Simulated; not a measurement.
# CH4F2GeN radical: one molecule under many settings

Aim: run CH4F2GeN radical under a spread of inputs, and see what each costs and gives.

The runs use an electronic-structure code, Gaussian basis; the settings change from run to run.

### Step 1. The molecule

The geometry comes from an earlier relaxation with PBE0-D4 in a triple-zeta def2 set; it is a stationary point, not always the lowest conformer.

SMILES `C[NH][Ge]([F])[F]`, 9 atoms, charge 0, spin multiplicity 2.

Atoms are counted from 1 here; the program's logs count them from 0.

Bond lengths: C1–N2 1.451 Å, C1–H6 1.094 Å, C1–H7 1.095 Å, C1–H8 1.091 Å, N2–Ge3 1.842 Å, N2–H9 1.013 Å, Ge3–F4 1.740 Å, Ge3–F5 1.742 Å. Angles: N2–C1–H6 108.9°, N2–C1–H7 114.1°, N2–C1–H8 109.5°, H6–C1–H7 108.0°, H6–C1–H8 107.6°, H7–C1–H8 108.6°, C1–N2–Ge3 120.7°, C1–N2–H9 112.8°, Ge3–N2–H9 112.9°, N2–Ge3–F4 104.6°, N2–Ge3–F5 103.7°, F4–Ge3–F5 105.4°.

As a file:

```
C     0.13265   -1.11883    0.55653
N    -0.46889    0.17878    0.30969
Ge    0.44218    1.47247   -0.63354
F    -0.77683    2.63325   -1.07612
F     0.87894    0.66990   -2.11703
H    -0.66009   -1.84458    0.76013
H     0.83063   -1.13487    1.40070
H     0.66147   -1.45009   -0.33790
H    -0.95157    0.54766    1.12043
```

### Step 2. r2SCAN0/def2-SVPD

This run has atoms shaken by 0.03 Å, relativity set to scalar.

Contents of in.yaml:

```yaml
crystal:
  periodic: [false, false, false]
  atoms:
    - {symbol: C, position_ang: [0.090218, -1.086086, 0.561432]}
    - {symbol: N, position_ang: [-0.482109, 0.168331, 0.234905]}
    - {symbol: Ge, position_ang: [0.413625, 1.470056, -0.586926]}
    - {symbol: F, position_ang: [-0.769932, 2.599851, -1.060357]}
    - {symbol: F, position_ang: [0.922803, 0.680455, -2.119228]}
    - {symbol: H, position_ang: [-0.638989, -1.807233, 0.747462]}
    - {symbol: H, position_ang: [0.833032, -1.155987, 1.438114]}
    - {symbol: H, position_ang: [0.650485, -1.478727, -0.355921]}
    - {symbol: H, position_ang: [-1.012514, 0.517843, 1.141950]}
basis:
  gaussian: {orbitals: def2-SVPD}
magnetization: {spin_polarized: true, initial_magnetization: 1}
hamiltonian: {xc: {name: r2SCAN0}, pseudopotentials: {relativity: scalar}}
output: {forces: true}
```

The run is started by

```bash
> dft run in.yaml --threads 2 --pin off --events-out ev --progress --plain --max-ram 32768MiB --backend cpu
```

What it wrote, shortened:

```text
Functional definition: r2SCAN0
  name "r2SCAN0"
  cite "Bursch, Neugebauer, Ehlert & Grimme, J. Chem. Phys. 156, 134105 (2022) doi:10.1063/5.0086040"
  cite "Furness, Kaplan, Ning, Perdew & Sun, J. Phys. Chem. Lett. 11, 8208 (2020) doi:10.1021/acs.jpclett.0c02405"
  cite "Furness, Kaplan, Ning, Perdew & Sun, J. Phys. Chem. Lett. 11, 9248 (2020) doi:10.1021/acs.jpclett.0c03077"
  parent r2scan
[...]
1518 factors; integrals over basis functions are off by at most 1.0e-3 eV
[...]
mean field -64998.53063237 eV, -2388.6519431530 hartree, gradient 7.9e-5 eV, S^2 0.759365; 0 other end points of the search recorded, 0 dependent functions left out
[...]
reference -64998.53064655 eV, -2388.6519436744 hartree; 34, 33 occupied and 122, 123 virtual orbitals, 1518 factors
Total energy: -64998.53064655 eV, -2388.6519436744 hartree
Relativity: scalar
Atom 0 at     0.090218    -1.086086     0.561432 Å, force     3.805386    -0.785032    -1.068073 eV/Å
Atom 1 at    -0.482109     0.168331     0.234905 Å, force    -2.470722     0.730163     3.859321 eV/Å
Atom 2 at     0.413625     1.470056    -0.586926 Å, force     1.705524    -0.358990    -1.294834 eV/Å
Atom 3 at    -0.769932     2.599851    -1.060357 Å, force    -0.768825     0.704403    -0.264000 eV/Å
Atom 4 at     0.922803     0.680455    -2.119228 Å, force    -0.290689     0.496299     0.956353 eV/Å
Atom 5 at    -0.638989    -1.807233     0.747462 Å, force    -1.702101    -1.252521     0.438926 eV/Å
Atom 6 at     0.833032    -1.155987     1.438114 Å, force    -0.959345     0.512863    -1.055792 eV/Å
Atom 7 at     0.650485    -1.478727    -0.355921 Å, force    -0.578637     0.502073     1.174821 eV/Å
Atom 8 at    -1.012514     0.517843     1.141950 Å, force     1.259411    -0.549258    -2.746723 eV/Å
Dipole moment:     0.050437    -0.325891     0.866069 e Å
```

Run time: 18 s. Hardware: 2 threads, shared host; peak memory 0.7 GiB.

Largest force 4.640 eV/Å, dipole 4.45 D, ⟨S²⟩ 0.759.

### Step 3. rPW86-PBE/6-31G

Set apart from the defaults: restricted open-shell orbitals, finite nuclei, a point charge of 0.50 e beside it, D4 dispersion, the search for lower states set to off.

Contents of in.yaml:

```yaml
crystal:
  periodic: [false, false, false]
  atoms:
    - {symbol: C, position_ang: [0.132645, -1.118830, 0.556534]}
    - {symbol: N, position_ang: [-0.468891, 0.178784, 0.309688]}
    - {symbol: Ge, position_ang: [0.442185, 1.472475, -0.633536]}
    - {symbol: F, position_ang: [-0.776827, 2.633252, -1.076116]}
    - {symbol: F, position_ang: [0.878944, 0.669902, -2.117030]}
    - {symbol: H, position_ang: [-0.660093, -1.844585, 0.760131]}
    - {symbol: H, position_ang: [0.830632, -1.134874, 1.400699]}
    - {symbol: H, position_ang: [0.661469, -1.450085, -0.337898]}
    - {symbol: H, position_ang: [-0.951566, 0.547661, 1.120427]}
basis:
  gaussian: {orbitals: 6-31G, nuclear_model: gaussian, point_charges: [{charge: 0.50, position_ang: [5.686, -0.642, 0.355]}]}
magnetization: {spin_polarized: false, initial_magnetization: 1}
hamiltonian: {xc: {name: rPW86-PBE}, dispersion: d4}
scf: {lower_state_search: off}
output: {forces: true}
```

The command is unchanged.

What it wrote, shortened:

```text
Functional definition: rPW86-PBE
  name "rPW86-PBE"
  cite "Murray, Lee & Langreth, J. Chem. Theory Comput. 5, 2754 (2009) doi:10.1021/ct900365q"
  cite "Perdew, Burke & Ernzerhof, Phys. Rev. Lett. 77, 3865 (1996) doi:10.1103/PhysRevLett.77.3865"
  parent pbe
[...]
1025 factors; their error is unknown
[...]
mean field -64570.09175058 eV, -2372.9071046537 hartree, gradient 9.2e-6 eV, S^2 0.750000; 0 other end points of the search recorded, 0 dependent functions left out
[...]
reference -64570.09185265 eV, -2372.9071084047 hartree; 34, 33 occupied and 39, 40 virtual orbitals, 1025 factors
Total energy: -64570.28763703 eV, -2372.9143033481 hartree
Atom 0 at     0.132645    -1.118830     0.556534 Å, force     0.018753    -0.586975    -0.101022 eV/Å
Atom 1 at    -0.468891     0.178784     0.309688 Å, force    -0.172005    -0.154787     0.336140 eV/Å
Atom 2 at     0.442185     1.472475    -0.633536 Å, force     1.237168     0.641952     1.128040 eV/Å
Atom 3 at    -0.776827     2.633252    -1.076116 Å, force    -1.196365     1.125220    -0.383267 eV/Å
Atom 4 at     0.878944     0.669902    -2.117030 Å, force     0.511271    -0.924286    -1.452353 eV/Å
Atom 5 at    -0.660093    -1.844585     0.760131 Å, force    -0.156127    -0.216154     0.079765 eV/Å
Atom 6 at     0.830632    -1.134874     1.400699 Å, force     0.187989    -0.027117     0.287330 eV/Å
Atom 7 at     0.661469    -1.450085    -0.337898 Å, force     0.118428    -0.049909    -0.262455 eV/Å
Atom 8 at    -0.951566     0.547661     1.120427 Å, force    -0.563697     0.184446     0.391133 eV/Å
Dipole moment:     0.011151    -0.431567     0.825830 e Å
Checks for a lower state left out: stability, starts, cluster_reference, orbital_swaps, neighbouring_geometries, increment
```

Wall time 4.1 s (2 threads, shared host).

Largest force 1.796 eV/Å, dipole 4.48 D.

### Step 4. revPBE0/ANO-RCC-VTZP

This run has multiplicity 4, D4 dispersion, relativity set to none, the search for lower states set to off.

in.yaml: that of step 3 with these lines changed.

```diff
@@ -13,5 +13,5 @@
 basis:
-  gaussian: {orbitals: 6-31G, nuclear_model: gaussian, point_charges: [{charge: 0.50, position_ang: [5.686, -0.642, 0.355]}]}
-magnetization: {spin_polarized: false, initial_magnetization: 1}
-hamiltonian: {xc: {name: rPW86-PBE}, dispersion: d4}
+  gaussian: {orbitals: ANO-RCC-VTZP}
+magnetization: {spin_polarized: true, initial_magnetization: 3}
+hamiltonian: {xc: {name: revPBE0}, dispersion: d4, pseudopotentials: {relativity: none}}
 scf: {lower_state_search: off}
```

Same command.

What it wrote, shortened:

```text
Functional definition: revPBE0
  name "revPBE0"
  cite "Zhang & Yang, Phys. Rev. Lett. 80, 890 (1998) doi:10.1103/PhysRevLett.80.890"
  cite "Adamo & Barone, J. Chem. Phys. 110, 6158 (1999) doi:10.1063/1.478522"
  cite "Perdew, Burke & Ernzerhof, Phys. Rev. Lett. 77, 3865 (1996) doi:10.1103/PhysRevLett.77.3865"
[...]
1650 factors; their error is unknown
[...]
mean field -64178.27464167 eV, -2358.5080914844 hartree, gradient 4.2e-6 eV, S^2 3.757282; 0 other end points of the search recorded, 0 dependent functions left out
[...]
reference -64178.27470914 eV, -2358.5080939638 hartree; 35, 32 occupied and 184, 187 virtual orbitals, 1650 factors
WARN: the results are in doubt because the basis set is contracted for relativity, which is off
Total energy: -64178.68304969 eV, -2358.5231002022 hartree
Atom 0 at     0.132645    -1.118830     0.556534 Å, force    -0.844838    -0.443752    -1.874996 eV/Å
Atom 1 at    -0.468891     0.178784     0.309688 Å, force     1.419236    -2.533792     0.660453 eV/Å
Atom 2 at     0.442185     1.472475    -0.633536 Å, force     0.966046     2.332915    -1.759581 eV/Å
Atom 3 at    -0.776827     2.633252    -1.076116 Å, force     0.241145    -0.544022     0.240510 eV/Å
Atom 4 at     0.878944     0.669902    -2.117030 Å, force    -0.200584    -0.193777     0.385410 eV/Å
Atom 5 at    -0.660093    -1.844585     0.760131 Å, force    -0.102079     0.079200     0.348721 eV/Å
Atom 6 at     0.830632    -1.134874     1.400699 Å, force    -0.076611     0.656272     0.491292 eV/Å
Atom 7 at     0.661469    -1.450085    -0.337898 Å, force     0.085343     0.104470     0.051880 eV/Å
Atom 8 at    -0.951566     0.547661     1.120427 Å, force    -1.487659     0.542486     1.456311 eV/Å
Dipole moment:     0.601605    -0.604788    -0.349901 e Å
In doubt: the basis set is contracted for relativity, which is off
Checks for a lower state left out: stability, starts, cluster_reference, orbital_swaps, neighbouring_geometries, increment
```

Run time: 32 s. Hardware: 2 threads, shared host; peak memory 0.94 GiB.

Largest force 3.078 eV/Å, dipole 4.43 D, ⟨S²⟩ 3.757. The log holds a warning on this run.

### Step 5. r2SCAN0/aug-cc-pVTZ

This run has D4 dispersion, the search for lower states set to light.

in.yaml: that of step 4 with these lines changed.

```diff
@@ -13,6 +13,6 @@
 basis:
-  gaussian: {orbitals: ANO-RCC-VTZP}
-magnetization: {spin_polarized: true, initial_magnetization: 3}
-hamiltonian: {xc: {name: revPBE0}, dispersion: d4, pseudopotentials: {relativity: none}}
-scf: {lower_state_search: off}
+  gaussian: {orbitals: aug-cc-pVTZ}
+magnetization: {spin_polarized: true, initial_magnetization: 1}
+hamiltonian: {xc: {name: r2SCAN0}, dispersion: d4}
+scf: {lower_state_search: light}
 output: {forces: true}
```

The run is started by

```bash
> dft run in.yaml --threads 2 --pin off --events-out ev --progress --plain --max-ram 32768MiB --backend cuda --devices 0, --max-vram 18GiB
```

What it wrote, shortened:

```text
Functional definition: r2SCAN0
  name "r2SCAN0"
  cite "Bursch, Neugebauer, Ehlert & Grimme, J. Chem. Phys. 156, 134105 (2022) doi:10.1063/5.0086040"
  cite "Furness, Kaplan, Ning, Perdew & Sun, J. Phys. Chem. Lett. 11, 8208 (2020) doi:10.1021/acs.jpclett.0c02405"
  cite "Furness, Kaplan, Ning, Perdew & Sun, J. Phys. Chem. Lett. 11, 9248 (2020) doi:10.1021/acs.jpclett.0c03077"
  parent r2scan
[...]
1581 factors; their error is unknown
[...]
mean field -64544.52504505 eV, -2371.9675455550 hartree, gradient 5.0e-5 eV, S^2 0.761299; 0 other end points of the search recorded, 0 dependent functions left out
[...]
reference -64544.52506461 eV, -2371.9675462739 hartree; 34, 33 occupied and 301, 302 virtual orbitals, 1581 factors
Total energy: -64544.57333429 eV, -2371.9693201520 hartree
Atom 0 at     0.132645    -1.118830     0.556534 Å, force     0.085279    -0.181303     0.031856 eV/Å
Atom 1 at    -0.468891     0.178784     0.309688 Å, force     0.032604     0.269417     0.024643 eV/Å
Atom 2 at     0.442185     1.472475    -0.633536 Å, force    -0.319570    -0.132210    -0.291603 eV/Å
Atom 3 at    -0.776827     2.633252    -1.076116 Å, force     0.304706    -0.301313     0.095691 eV/Å
Atom 4 at     0.878944     0.669902    -2.117030 Å, force    -0.127403     0.203283     0.365617 eV/Å
Atom 5 at    -0.660093    -1.844585     0.760131 Å, force     0.133458     0.141084    -0.040500 eV/Å
Atom 6 at     0.830632    -1.134874     1.400699 Å, force    -0.128043     0.016498    -0.151680 eV/Å
Atom 7 at     0.661469    -1.450085    -0.337898 Å, force    -0.092255     0.069139     0.146219 eV/Å
Atom 8 at    -0.951566     0.547661     1.120427 Å, force     0.111226    -0.084593    -0.180243 eV/Å
Dipole moment:     0.128800    -0.359412     0.751235 e Å
```

It took 27 s on 1 × H100 (card shared with other runs) with 2 threads, shared host; peak host memory 0.98 GiB.

Largest force 0.452 eV/Å, dipole 4.05 D, ⟨S²⟩ 0.761.

(Continued in part 2 of 2.)

Hardware for the timed runs behind this: 2 threads (processor not recorded), plus one NVIDIA H100 GPU for one of the runs. Some GPUs were shared with other jobs. The program was a development build.
